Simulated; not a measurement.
# ZrTiGe4: what a guessed cell relaxes into, part 3 of 4

Where does this trial cell of ZrTiGe4 go when cell and atoms are let free?

DFT PBE, scalar-relativistic, plane waves, PAW. The steps go on from the part before.

**4. Spin check on a coarse mesh**

Input file input.yaml:

```yaml
crystal:
  lattice:
    - [0.0, 4.4413490427, 4.5084717971]
    - [2.5936142904, 0.0, 4.5084717971]
    - [2.5936142904, 4.4413490427, 0.0]
  atoms:
    - { symbol: Zr, position: [0.5, 0.5, 0.5], spin: 1.0 }
    - { symbol: Ti, position: [0.75, 0.75, 0.75], spin: 1.0 }
    - { symbol: Ge, position: [0.0850978444, 0.4149021556, 0.0850978444] }
    - { symbol: Ge, position: [0.1676228049, 0.8323771951, 0.1676228049] }
    - { symbol: Ge, position: [0.8323771951, 0.1676228049, 0.8323771951] }
    - { symbol: Ge, position: [0.4149021556, 0.0850978444, 0.4149021556] }
basis:
  ecutwfc: 420
kpoints:
  mp_grid: { grid: [4, 4, 4] }
hamiltonian:
  xc: pbe
scf:
  occupations: { method: gaussian, width: 0.1 }
  lower_state_search: "off"
output:
  forces: true
  stress: true
  eigenvalues: true
  populations: true
magnetization:
  spin_polarized: true
```

The run is started by

```bash
> dft run input.yaml --threads 1 --pin off --max-ram 2560MiB --backend cpu --events-out ev --progress --plain --runs-dir out
```

Standard output, shortened:

```text
[...]
SCF converged after 16 iterations
Magnetization: -0.0000 μB (40.0000 up, 40.0000 down)
Absolute magnetization: 0.0000 μB (∫|ρ↑−ρ↓|, with the PAW one-centre terms)
Spin contamination: 0.0000 ħ² per cell (⟨S²⟩ above its minimum at these occupations)
[...]
        0.000000       0.255559       0.000000
        0.000000       0.000000       0.090639
  P = ⅓ Tr σ = 0.0478 GPa (0.478 kbar)
--- Band table (eV; the first three rows and the last of 36) ---
[...]
--- Löwdin populations: 6 sites ---
  site symbol       q [e]    m [muB]
     0     Zr     11.7710    -0.0000
     1     Ti     11.4049    -0.0000
     2     Ge     14.1405     0.0000
     3     Ge     14.1598     0.0000
     4     Ge     14.1598     0.0000
     5     Ge     14.1405     0.0000
  spilling = 0.002795 (of n_electrons = 80.000000)
```

Wall time 60 s (1 thread of Intel Xeon at 2.50GHz (Skylake/Cascade Lake), shared host); peak memory 0.48 GiB.

Per atom:

```
atom  Löwdin electrons
 Zr1             11.77
 Ti2             11.41
 Ge3             14.14
 Ge4             14.16
 Ge5             14.16
 Ge6             14.14
```

The Löwdin counts miss 0.22 of the 80 electrons, which the atomic orbitals do not span, so they are no charges.

The same cell is solved with trial moments on Ti and Zr. The largest site moment that stays is 0.00 μB and the cell's total 0.00 μB. The workflow keeps spin only above 0.25 μB on a site, so the next run goes without spin.

(Continued in part 4 of 4.)
